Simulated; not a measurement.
# Rb: a listed cell, distorted in several ways

A set of self-consistent runs on Rb under random distortions, further strains and shifts, distortions that keep the symmetry, other functionals, to map its energy surface near the listed cell.

Method: DFT PBEsol, scalar-relativistic, plane waves, PAW.

### 1 The structure to begin with

Symmetry: P6_3/mmc, No. 194, hexagonal system. Conventional cell: a = 5.088 Å, b = 5.088 Å, c = 8.442 Å, α = 90.00°, β = 90.00°, γ = 120.00°.

Coordinates:

```cif
data_structure
_symmetry_space_group_name_H-M 'P6_3/mmc'
_symmetry_Int_Tables_number 194
_cell_length_a 5.0882
_cell_length_b 5.0882
_cell_length_c 8.4421
_cell_angle_alpha 90.000
_cell_angle_beta 90.000
_cell_angle_gamma 120.000
_cell_volume 189.28
loop_
_atom_site_label
_atom_site_type_symbol
_atom_site_symmetry_multiplicity
_atom_site_Wyckoff_symbol
_atom_site_fract_x
_atom_site_fract_y
_atom_site_fract_z
_atom_site_occupancy
Rb1 Rb 2 c 0.33333 0.66667 0.25000 1
```

The structure comes from the Materials Project (structure only).

### 2 Random moves and strain, cell strained

Against the listed cell: strain xx, yy, zz, yz, xz, xy = -1.4, +1.6, +0.1, +2.9, -0.2, -3.0 %; atoms moved by 0.06 Å root mean square, at most 0.06 Å.

Contents of input.yaml:

```yaml
crystal:
  lattice:
    - [5.0147332673, -0.1526462093, -0.0081411312]
    - [-2.6395621287, 4.5539607819, 0.1312426318]
    - [-0.0135072928, 0.2436377933, 8.4525261319]
  atoms:
    - { symbol: Rb, position: [0.3387544765, 0.6773281528, 0.254420723] }
    - { symbol: Rb, position: [0.6612455235, 0.3226718472, 0.745579277] }
basis:
  ecutwfc: 420
kpoints:
  mp_grid: { grid: [10, 8, 6] }
hamiltonian:
  xc: pbesol
scf:
  occupations: { method: gaussian, width: 0.1 }
output:
  forces: true
  stress: true
  eigenvalues: true
```

On the command line:

```bash
$ dft run input.yaml --threads 1 --pin off --max-ram 1331MiB --backend cpu --events-out ev --progress --plain --runs-dir out
```

Standard output, shortened:

```text
Warning: RAYON_NUM_THREADS=1 ignored (pool sized by the plan → 1); use --threads N
[...]
Pseudopotentials: kind: paw
Pseudopotential: Rb, paw, valence charge 9, recommended cutoff 420 eV (normal), Rb.paw
Functional definition: PBEsol
[...]
Crystal: 2 atoms, lattice volume = 189.468 Å³
Basis set: ecut = 420 eV, 3703 PW (Γ), exchange–correlation on 72×72×120 points (8 copies of the dense FFT grid, shifted against one another)
Bands: 13, of which v1, the nominal top of the filled ones, is band 9 counted from 1 (8 counted from 0)
Symmetry: 2 space group operations
Space group: P-1 (ITA 2), of the structure as read, at distance tolerance 5.7e-5 Å
k-points: 244 of 480
[...]
SCF iter   1: F=—  HF=-6433.973601 eV  |F-HF|=—  |Δ(HF+E_count)|=         —  Δρ=6.44e-4  dr2=5.82e-4  ethr=1.77e-3  ⟨swp⟩=7.4  Hψ=21083  notcnv=0
[...]
SCF iter   6: F=-6433.974672 eV  HF=-6433.974672 eV  |F-HF|=4.13e-10  |Δ(HF+E_count)|=   1.75e-7  Δρ=3.99e-6  dr2=6.28e-8  ethr=5.56e-10  ⟨swp⟩=7.0  Hψ=18627  notcnv=0
[...]
SCF converged after 6 iterations
Free energy (F): -6433.974672 eV
[...]
E sigma→0 (E₀):  -6433.970286 eV
Entropy (-TS):   -0.008772 eV (-4.386 meV/atom)
Fermi energy:    1.708929 eV
[...]
--- Forces (eV/Å), atoms counted from 1 ---
  atom   1  Rb     0.00934992     0.00039969    -0.01985918
  atom   2  Rb    -0.00934992    -0.00039969     0.01985918
[...]
--- Stress (GPa, compression-positive) ---
       -0.163232       0.036146       0.002697
        0.036146      -0.222978      -0.035038
        0.002697      -0.035038      -0.261819
  P = ⅓ Tr σ = -0.2160 GPa (-2.160 kbar)
--- Band table (eV; the first three rows and the last of 244) ---
  k-point 0: bands = ["-27.1619", "-27.1589", "-11.2920", "-11.2220", "-11.2185", "-11.2120", "-11.2106", "-11.2082", "-0.2074", "1.8104", "2.3081", "4.9410", "5.1465"]
[...]
```

It took 51 s on 1 thread of an x86-64 CPU, shared host; peak memory 0.77 GiB.

### 3 Functional and cell changed: PBE

Against the listed cell: strain xx, yy, zz, yz, xz, xy = +3.9, +3.9, +2.4, +0.0, +0.0, +0.0 %.

Contents of input.yaml:

```yaml
crystal:
  lattice:
    - [5.2846117653, 0.0, 0.0]
    - [-2.6423058826, 4.5766080378, 0.0]
    - [0.0, 0.0, 8.6412905483]
  atoms:
    - { symbol: Rb, position: [0.33333333, 0.66666667, 0.25] }
    - { symbol: Rb, position: [0.66666667, 0.33333333, 0.75] }
basis:
  ecutwfc: 420
kpoints:
  mp_grid: { grid: [9, 9, 6] }
hamiltonian:
  xc: pbe
scf:
  occupations: { method: gaussian, width: 0.1 }
output:
  forces: true
  stress: true
  eigenvalues: true
  populations: true
```

On the command line:

```bash
$ dft run input.yaml --threads 1 --pin off --max-ram 1331MiB --backend cpu --events-out ev --progress --plain --runs-dir out
```

Standard output, shortened:

```text
Warning: RAYON_NUM_THREADS=1 ignored (pool sized by the plan → 1); use --threads N
[...]
[... 2 set-up lines as earlier in the session ...]
Functional definition: PBE
[...]
Crystal: 2 atoms, lattice volume = 208.995 Å³
Basis set: ecut = 420 eV, 4043 PW (Γ), exchange–correlation on 72×72×120 points (8 copies of the dense FFT grid, shifted against one another)
Bands: 13, of which v1, the nominal top of the filled ones, is band 9 counted from 1 (8 counted from 0)
Symmetry: 24 space group operations
Space group: P63/mmc (ITA 194), of the structure as read, at distance tolerance 5.9e-5 Å
k-points: 48 of 486
[...]
SCF iter   1: F=—  HF=-6534.676934 eV  |F-HF|=—  |Δ(HF+E_count)|=         —  Δρ=2.78e-4  dr2=5.18e-4  ethr=1.77e-3  ⟨swp⟩=7.5  Hψ=4182  notcnv=0
[...]
SCF iter   7: F=-6534.678372 eV  HF=-6534.678372 eV  |F-HF|=4.03e-9  |Δ(HF+E_count)|=   1.80e-8  Δρ=2.70e-6  dr2=1.83e-8  ethr=5.56e-10  ⟨swp⟩=6.5  Hψ=3421  notcnv=0
[...]
SCF converged after 7 iterations
Free energy (F): -6534.678372 eV
[...]
E sigma→0 (E₀):  -6534.672718 eV
Entropy (-TS):   -0.011307 eV (-5.653 meV/atom)
Fermi energy:    1.418776 eV
[...]
--- Forces (eV/Å), atoms counted from 1 ---
  atom   1  Rb    -0.00000000    -0.00000000     0.00000000
  atom   2  Rb     0.00000000     0.00000000    -0.00000000
[...]
--- Stress (GPa, compression-positive) ---
       -0.302971      -0.000000       0.000000
       -0.000000      -0.302971      -0.000000
        0.000000      -0.000000      -0.257323
  P = ⅓ Tr σ = -0.2878 GPa (-2.878 kbar)
--- Band table (eV; the first three rows and the last of 48) ---
  k-point 0: bands = ["-27.5718", "-27.5700", "-11.6813", "-11.6329", "-11.6329", "-11.6248", "-11.6248", "-11.6245", "-0.3887", "1.5482", "1.9918", "4.7592", "4.7592"]
[...]
--- Löwdin populations: 2 sites ---
  site symbol       q [e]
     0     Rb      8.9682
     1     Rb      8.9682
  spilling = 0.003528 (of n_electrons = 18.000000)
```

Run time: 16 s. Hardware: 1 thread of an x86-64 CPU, shared host; peak memory 0.45 GiB.

Per atom:

```
atom  Löwdin electrons
 Rb1              8.97
 Rb2              8.97
```

### 4 Another functional, on a distorted cell: r2SCAN

The change: strain xx, yy, zz, yz, xz, xy = +4.4, +4.4, +4.4, +0.0, +0.0, +0.0 %.

Contents of input.yaml:

```yaml
crystal:
  lattice:
    - [5.3120880829, 0.0, 0.0]
    - [-2.6560440415, 4.6004032269, 0.0]
    - [0.0, 0.0, 8.8135085311]
  atoms:
    - { symbol: Rb, position: [0.33333333, 0.66666667, 0.25] }
    - { symbol: Rb, position: [0.66666667, 0.33333333, 0.75] }
basis:
  ecutwfc: 500
kpoints:
  mp_grid: { grid: [9, 9, 6] }
hamiltonian:
  xc: r2scan
scf:
  occupations: { method: gaussian, width: 0.1 }
output:
  forces: true
  stress: true
  eigenvalues: true
  write_density: true
  write_potential: true
  elf: true
  volumetric_format: npy
```

On the command line:

```bash
$ dft run input.yaml --threads 1 --pin off --max-ram 1331MiB --backend cpu --events-out ev --progress --plain --runs-dir out
```

Standard output, shortened:

```text
Warning: RAYON_NUM_THREADS=1 ignored (pool sized by the plan → 1); use --threads N
[...]
[... 1 set-up line as earlier in the session ...]
Pseudopotential: Rb, paw, valence charge 9, recommended cutoff 500 eV (meta_gga), Rb.paw
Functional definition: r2SCAN
[...]
Crystal: 2 atoms, lattice volume = 215.382 Å³
Basis set: ecut = 500 eV, 5517 PW (Γ), exchange–correlation on 160×160×288 points (64 copies of the dense FFT grid, shifted against one another)
Bands: 13, of which v1, the nominal top of the filled ones, is band 9 counted from 1 (8 counted from 0)
[... 1 set-up line as earlier in the session ...]
Space group: P63/mmc (ITA 194), of the structure as read, at distance tolerance 6.0e-5 Å
k-points: 48 of 486
[...]
SCF iter   1: F=—  HF=-6555.957029 eV  |F-HF|=—  |Δ(HF+E_count)|=         —  Δρ=2.11e-3  dr2=4.85e-3  dr2_τ=9.68e-4  ethr=1.77e-3  ⟨swp⟩=7.5  Hψ=4224  notcnv=0
[...]
SCF iter   9: F=-6555.974239 eV  HF=-6555.974239 eV  |F-HF|=3.71e-10  |Δ(HF+E_count)|=   7.25e-8  Δρ=4.21e-7  dr2=1.04e-9  dr2_τ=1.91e-11  ethr=5.56e-10  ⟨swp⟩=10.4  Hψ=4844  notcnv=0
[...]
SCF converged after 9 iterations
Free energy (F): -6555.974239 eV
[...]
E sigma→0 (E₀):  -6555.969039 eV
Entropy (-TS):   -0.010400 eV (-5.200 meV/atom)
Fermi energy:    1.368516 eV
[...]
--- Forces (eV/Å), atoms counted from 1 ---
  atom   1  Rb     0.00000000     0.00000000     0.00000000
  atom   2  Rb    -0.00000000    -0.00000000     0.00000000
[...]
--- Stress (GPa, compression-positive) ---
       -0.260531      -0.000000       0.000000
        0.000000      -0.260531       0.000000
        0.000000       0.000000      -0.249549
  P = ⅓ Tr σ = -0.2569 GPa (-2.569 kbar)
--- Band table (eV; the first three rows and the last of 48) ---
  k-point 0: bands = ["-28.8581", "-28.8565", "-12.3948", "-12.3507", "-12.3507", "-12.3439", "-12.3439", "-12.3434", "-0.5344", "1.5811", "1.8025", "5.0789", "5.0916"]
[...]
```

Wall time 51 s (1 thread of an x86-64 CPU, shared host); peak memory 0.96 GiB.

Density in the ac plane at y = 0.333 (fractional), which holds Rb.

Ten even steps from '0' (0.01 e/Å³) to '9' (2.13 e/Å³):
```
00000000000000
00000000000000
00000000243100
00000003899610
00000004957820
00000003799610
00000000243100
00000000000000
00000000000000
00000000000000
00000000000000
00000000000000
00000000000000
00000000000000
00000000000000
00000000000000
00000000000000
00000000000000
00000000000000
00000000000000
```
Columns run along a and rows up along c, over one cell in 14 and 20 even steps from the bottom left corner. Atoms in the plane (fractional): Rb at (0.67, 0.75).

ELF in the same plane.

Ten even steps from ' ' (0.03) to '@' (0.87):
```
::==++++==::                
  --++==::    ..--++++::    
  ..==--    ..**@@@@@@%%++  
    --::    ++@@@@##%%@@%%::
    --..    **@@##  ::@@@@==
    --::    ++@@@@##%%@@%%::
  ..==--    ..**@@@@@@%%++  
  --++==::    ..--++++::    
::==++++==::                
============--..      ..::--
::......::--================
            ::==++****++==..
              --++****++::  
              ::++++++==..  
    ....      ..==++++--    
              ::++++++==..  
              --++****++::  
            ::==++****++==..
::......::--================
============--..      ..::--
```
Columns run along a and rows up along c, over one cell in 14 and 20 even steps from the bottom left corner. Atoms in the plane (fractional): Rb at (0.67, 0.75).

Both are smooth fields of the valence electrons: close to the nuclei they are not physical.

### 5 Strain and moves within the space group

Against the listed cell: strain xx, yy, zz, yz, xz, xy = -3.8, -3.8, +2.2, +0.0, +0.0, +0.0 %.

Contents of input.yaml:

```yaml
crystal:
  lattice:
    - [4.8927689461, 0.0, 0.0]
    - [-2.446384473, 4.2372622021, 0.0]
    - [0.0, 0.0, 8.6243220118]
  atoms:
    - { symbol: Rb, position: [0.33333333, 0.66666667, 0.25] }
    - { symbol: Rb, position: [0.66666667, 0.33333333, 0.75] }
basis:
  ecutwfc: 420
kpoints:
  mp_grid: { grid: [9, 9, 6] }
hamiltonian:
  xc: pbesol
scf:
  occupations: { method: gaussian, width: 0.1 }
output:
  forces: true
  stress: true
  eigenvalues: true
```

On the command line:

```bash
$ dft run input.yaml --threads 1 --pin off --max-ram 1331MiB --backend cpu --events-out ev --progress --plain --runs-dir out
```

Standard output, shortened:

```text
Warning: RAYON_NUM_THREADS=1 ignored (pool sized by the plan → 1); use --threads N
[...]
[... 3 set-up lines as earlier in the session ...]
[...]
Crystal: 2 atoms, lattice volume = 178.799 Å³
Basis set: ecut = 420 eV, 3479 PW (Γ), exchange–correlation on 72×72×120 points (8 copies of the dense FFT grid, shifted against one another)
Bands: 13, of which v1, the nominal top of the filled ones, is band 9 counted from 1 (8 counted from 0)
[... 1 set-up line as earlier in the session ...]
Space group: P63/mmc (ITA 194), of the structure as read, at distance tolerance 5.6e-5 Å
k-points: 48 of 486
[...]
SCF iter   1: F=—  HF=-6433.983228 eV  |F-HF|=—  |Δ(HF+E_count)|=         —  Δρ=6.47e-4  dr2=5.88e-4  ethr=1.77e-3  ⟨swp⟩=7.4  Hψ=4160  notcnv=0
[...]
SCF iter   6: F=-6433.983747 eV  HF=-6433.983747 eV  |F-HF|=6.02e-9  |Δ(HF+E_count)|=   1.42e-7  Δρ=2.35e-6  dr2=6.26e-9  ethr=5.56e-10  ⟨swp⟩=7.0  Hψ=3669  notcnv=0
[...]
SCF converged after 6 iterations
Free energy (F): -6433.983747 eV
[...]
E sigma→0 (E₀):  -6433.979034 eV
Entropy (-TS):   -0.009425 eV (-4.713 meV/atom)
Fermi energy:    1.946633 eV
[...]
--- Forces (eV/Å), atoms counted from 1 ---
  atom   1  Rb     0.00000000     0.00000000     0.00000000
  atom   2  Rb     0.00000000    -0.00000000    -0.00000000
[...]
--- Stress (GPa, compression-positive) ---
        0.006562      -0.000000      -0.000000
       -0.000000       0.006562      -0.000000
       -0.000000      -0.000000      -0.252824
  P = ⅓ Tr σ = -0.0799 GPa (-0.799 kbar)
--- Band table (eV; the first three rows and the last of 48) ---
  k-point 0: bands = ["-26.8957", "-26.8929", "-11.0265", "-10.9447", "-10.9445", "-10.9445", "-10.9358", "-10.9358", "-0.0503", "1.8719", "2.4122", "5.1765", "5.5767"]
[...]
```

Run time: 12 s. Hardware: 1 thread of an x86-64 CPU, shared host; peak memory 0.44 GiB.

### 6 Strain and moves within the space group

Against the listed cell: strain xx, yy, zz, yz, xz, xy = +5.5, +5.5, +2.5, +0.0, +0.0, +0.0 %.

input.yaml, as its differences from that of step 5:

```diff
@@ -2,5 +2,5 @@
   lattice:
-    - [4.8927689461, 0.0, 0.0]
-    - [-2.446384473, 4.2372622021, 0.0]
-    - [0.0, 0.0, 8.6243220118]
+    - [5.3677530673, 0.0, 0.0]
+    - [-2.6838765336, 4.6486105175, 0.0]
+    - [0.0, 0.0, 8.652602906]
   atoms:
```

On the command line:

```bash
$ dft run input.yaml --threads 1 --pin off --max-ram 1331MiB --backend cpu --events-out ev --progress --plain --runs-dir out
```

Standard output, shortened:

```text
Warning: RAYON_NUM_THREADS=1 ignored (pool sized by the plan → 1); use --threads N
[...]
[... 3 set-up lines as earlier in the session ...]
[...]
Crystal: 2 atoms, lattice volume = 215.905 Å³
Basis set: ecut = 420 eV, 4175 PW (Γ), exchange–correlation on 72×72×120 points (8 copies of the dense FFT grid, shifted against one another)
Bands: 13, of which v1, the nominal top of the filled ones, is band 9 counted from 1 (8 counted from 0)
[... 2 set-up lines as earlier in the session ...]
k-points: 48 of 486
[...]
SCF iter   1: F=—  HF=-6433.920575 eV  |F-HF|=—  |Δ(HF+E_count)|=         —  Δρ=6.46e-4  dr2=8.03e-4  ethr=1.77e-3  ⟨swp⟩=7.4  Hψ=4148  notcnv=0
[...]
SCF iter   6: F=-6433.921796 eV  HF=-6433.921796 eV  |F-HF|=8.91e-9  |Δ(HF+E_count)|=   1.99e-7  Δρ=2.11e-6  dr2=1.70e-8  ethr=5.56e-10  ⟨swp⟩=6.8  Hψ=3397  notcnv=0
[...]
SCF converged after 6 iterations
Free energy (F): -6433.921796 eV
[...]
E sigma→0 (E₀):  -6433.915862 eV
Entropy (-TS):   -0.011869 eV (-5.935 meV/atom)
Fermi energy:    1.248468 eV
[...]
--- Forces (eV/Å), atoms counted from 1 ---
  atom   1  Rb     0.00000000    -0.00000000     0.00000000
  atom   2  Rb    -0.00000000     0.00000000     0.00000000
[...]
--- Stress (GPa, compression-positive) ---
       -0.450091      -0.000000       0.000000
        0.000000      -0.450091       0.000000
        0.000000       0.000000      -0.378229
  P = ⅓ Tr σ = -0.4261 GPa (-4.261 kbar)
--- Band table (eV; the first three rows and the last of 48) ---
  k-point 0: bands = ["-27.7263", "-27.7246", "-11.8343", "-11.7905", "-11.7905", "-11.7827", "-11.7827", "-11.7816", "-0.5185", "1.4189", "1.8432", "4.5438", "4.5438"]
[...]
```

It took 12 s on 1 thread of an x86-64 CPU, shared host; peak memory 0.46 GiB.

### 7 Another functional, on a distorted cell: LDA

The change: strain xx, yy, zz, yz, xz, xy = -1.4, -1.4, -1.4, +0.0, +0.0, +0.0 %.

input.yaml, as its differences from that of step 6:

```diff
@@ -2,5 +2,5 @@
   lattice:
-    - [5.3677530673, 0.0, 0.0]
-    - [-2.6838765336, 4.6486105175, 0.0]
-    - [0.0, 0.0, 8.652602906]
+    - [5.0155982625, 0.0, 0.0]
+    - [-2.5077991312, 4.3436355104, 0.0]
+    - [0.0, 0.0, 8.3215898126]
   atoms:
@@ -13,3 +13,3 @@
 hamiltonian:
-  xc: pbesol
+  xc: lda
 scf:
```

On the command line:

```bash
$ dft run input.yaml --threads 1 --pin off --max-ram 1331MiB --backend cpu --events-out ev --progress --plain --runs-dir out
```

Standard output, shortened:

```text
Warning: RAYON_NUM_THREADS=1 ignored (pool sized by the plan → 1); use --threads N
[...]
[... 2 set-up lines as earlier in the session ...]
Functional definition: SPW92
[...]
Crystal: 2 atoms, lattice volume = 181.294 Å³
Basis set: ecut = 420 eV, 3549 PW (Γ)
Bands: 13, of which v1, the nominal top of the filled ones, is band 9 counted from 1 (8 counted from 0)
[... 1 set-up line as earlier in the session ...]
Space group: P63/mmc (ITA 194), of the structure as read, at distance tolerance 5.7e-5 Å
k-points: 48 of 486
[...]
SCF iter   1: F=—  HF=-6341.482892 eV  |F-HF|=—  |Δ(HF+E_count)|=         —  Δρ=2.59e-3  dr2=4.99e-3  ethr=1.77e-3  ⟨swp⟩=7.4  Hψ=4168  notcnv=0
[...]
SCF iter   7: F=-6341.482683 eV  HF=-6341.482683 eV  |F-HF|=2.22e-9  |Δ(HF+E_count)|=   1.01e-7  Δρ=1.69e-6  dr2=9.28e-9  ethr=5.56e-10  ⟨swp⟩=6.6  Hψ=3339  notcnv=0
[...]
SCF converged after 7 iterations
Free energy (F): -6341.482683 eV
[...]
E sigma→0 (E₀):  -6341.477489 eV
Entropy (-TS):   -0.010386 eV (-5.193 meV/atom)
Fermi energy:    1.751105 eV
[...]
--- Forces (eV/Å), atoms counted from 1 ---
  atom   1  Rb     0.00000000     0.00000000     0.00000000
  atom   2  Rb     0.00000000    -0.00000000     0.00000000
[...]
--- Stress (GPa, compression-positive) ---
       -0.412655      -0.000000       0.000000
       -0.000000      -0.412655       0.000000
        0.000000       0.000000      -0.395537
  P = ⅓ Tr σ = -0.4069 GPa (-4.069 kbar)
--- Band table (eV; the first three rows and the last of 48) ---
  k-point 0: bands = ["-27.1231", "-27.1195", "-11.2526", "-11.1689", "-11.1689", "-11.1583", "-11.1565", "-11.1565", "-0.2512", "1.7825", "2.4188", "5.1503", "5.1844"]
[...]
```

It took 11 s on 1 thread of an x86-64 CPU, shared host; peak memory 0.42 GiB.

### 8 A distortion of lower symmetry

The change: strain xx, yy, zz, yz, xz, xy = -1.9, -1.9, -4.9, +0.0, +0.0, +0.0 %; atoms moved by 0.10 Å root mean square, at most 0.10 Å.

Contents of input.yaml:

```yaml
crystal:
  lattice:
    - [4.9893939965, 0.0, 0.0]
    - [-2.4946969983, 4.3209419505, 0.0]
    - [0.0, 0.0, 8.0248514746]
  atoms:
    - { symbol: Rb, position: [0.33333333, 0.66666667, 0.2381545471] }
    - { symbol: Rb, position: [0.66666667, 0.33333333, 0.7618454529] }
basis:
  ecutwfc: 420
kpoints:
  mp_grid: { grid: [9, 9, 6] }
hamiltonian:
  xc: pbesol
scf:
  occupations: { method: gaussian, width: 0.1 }
output:
  forces: true
  stress: true
  eigenvalues: true
  populations: true
```

On the command line:

```bash
$ dft run input.yaml --threads 1 --pin off --max-ram 1331MiB --backend cpu --events-out ev --progress --plain --runs-dir out
```

Standard output, shortened:

```text
Warning: RAYON_NUM_THREADS=1 ignored (pool sized by the plan → 1); use --threads N
[...]
[... 3 set-up lines as earlier in the session ...]
[...]
Crystal: 2 atoms, lattice volume = 173.007 Å³
Basis set: ecut = 420 eV, 3405 PW (Γ), exchange–correlation on 72×72×108 points (8 copies of the dense FFT grid, shifted against one another)
Bands: 13, of which v1, the nominal top of the filled ones, is band 9 counted from 1 (8 counted from 0)
Symmetry: 12 space group operations
Space group: P-3m1 (ITA 164), of the structure as read, at distance tolerance 5.6e-5 Å
k-points: 62 of 486
[...]
SCF iter   1: F=—  HF=-6433.981464 eV  |F-HF|=—  |Δ(HF+E_count)|=         —  Δρ=6.58e-4  dr2=6.48e-4  ethr=1.77e-3  ⟨swp⟩=7.4  Hψ=5351  notcnv=0
[...]
SCF iter   7: F=-6433.982262 eV  HF=-6433.982262 eV  |F-HF|=9.01e-9  |Δ(HF+E_count)|=   3.04e-8  Δρ=2.67e-6  dr2=2.44e-8  ethr=5.56e-10  ⟨swp⟩=5.6  Hψ=3978  notcnv=0
[...]
SCF converged after 7 iterations
Free energy (F): -6433.982262 eV
[...]
E sigma→0 (E₀):  -6433.977120 eV
Entropy (-TS):   -0.010284 eV (-5.142 meV/atom)
Fermi energy:    2.106983 eV
[...]
--- Forces (eV/Å), atoms counted from 1 ---
  atom   1  Rb     0.00000000    -0.00000000     0.07417219
  atom   2  Rb    -0.00000000     0.00000000    -0.07417219
[...]
--- Stress (GPa, compression-positive) ---
       -0.029185       0.000000       0.000000
        0.000000      -0.029185      -0.000000
        0.000000      -0.000000       0.116457
  P = ⅓ Tr σ = 0.0194 GPa (0.194 kbar)
--- Band table (eV; the first three rows and the last of 62) ---
  k-point 0: bands = ["-26.7346", "-26.7289", "-10.8947", "-10.7932", "-10.7932", "-10.7749", "-10.7749", "-10.7726", "0.0438", "2.2454", "2.8267", "5.5643", "5.5643"]
[...]
--- Löwdin populations: 2 sites ---
  site symbol       q [e]
     0     Rb      8.9735
     1     Rb      8.9735
  spilling = 0.002939 (of n_electrons = 18.000000)
```

Wall time 16 s (1 thread of an x86-64 CPU, shared host); peak memory 0.45 GiB.

Per atom:

```
atom  Löwdin electrons
 Rb1              8.97
 Rb2              8.97
```

Sizes of the forces (eV/Å): Rb1 0.07, Rb2 0.07.

### 9 Summary of results

| step | case | energy (meV/atom) | pressure (GPa) | largest force (eV/Å) | gap on the mesh (eV) |
| --- | --- | --- | --- | --- | --- |
| 2 | random moves and strain, cell strained | +0.0 | -0.2 | 0.02 | 0.00 |
| 3 | functional and cell changed: PBE | n/a | -0.3 | 0.00 | 0.00 |
| 4 | another functional, on a distorted cell: r2SCAN | n/a | -0.3 | 0.00 | 0.00 |
| 5 | strain and moves within the space group | -4.4* | -0.1 | 0.00 | 0.00 |
| 6 | strain and moves within the space group | +27.2* | -0.4 | 0.00 | 0.00 |
| 7 | another functional, on a distorted cell: LDA | n/a | -0.4 | 0.00 | 0.00 |
| 8 | a distortion of lower symmetry | -3.4* | 0.0 | 0.07 | 0.00 |

Energies are counted from step 2, with the smearing taken to zero; a star marks another k mesh, which can shift energies by itself, so starred rows don't rank against the others. Other atoms or functionals have another zero of energy (n/a). A gap of 0.00 means none on the mesh at this level.

What this shows: Among the distorted cells of the listed formula and level the largest force, 0.07 eV/Å, comes in step 8, shared by 2 atoms. The pressure is 0.0 GPa in the smallest cell and -0.4 GPa in the largest; between them shape and moved atoms count too. The distorted cells of the listed formula and level show no gap on the mesh.
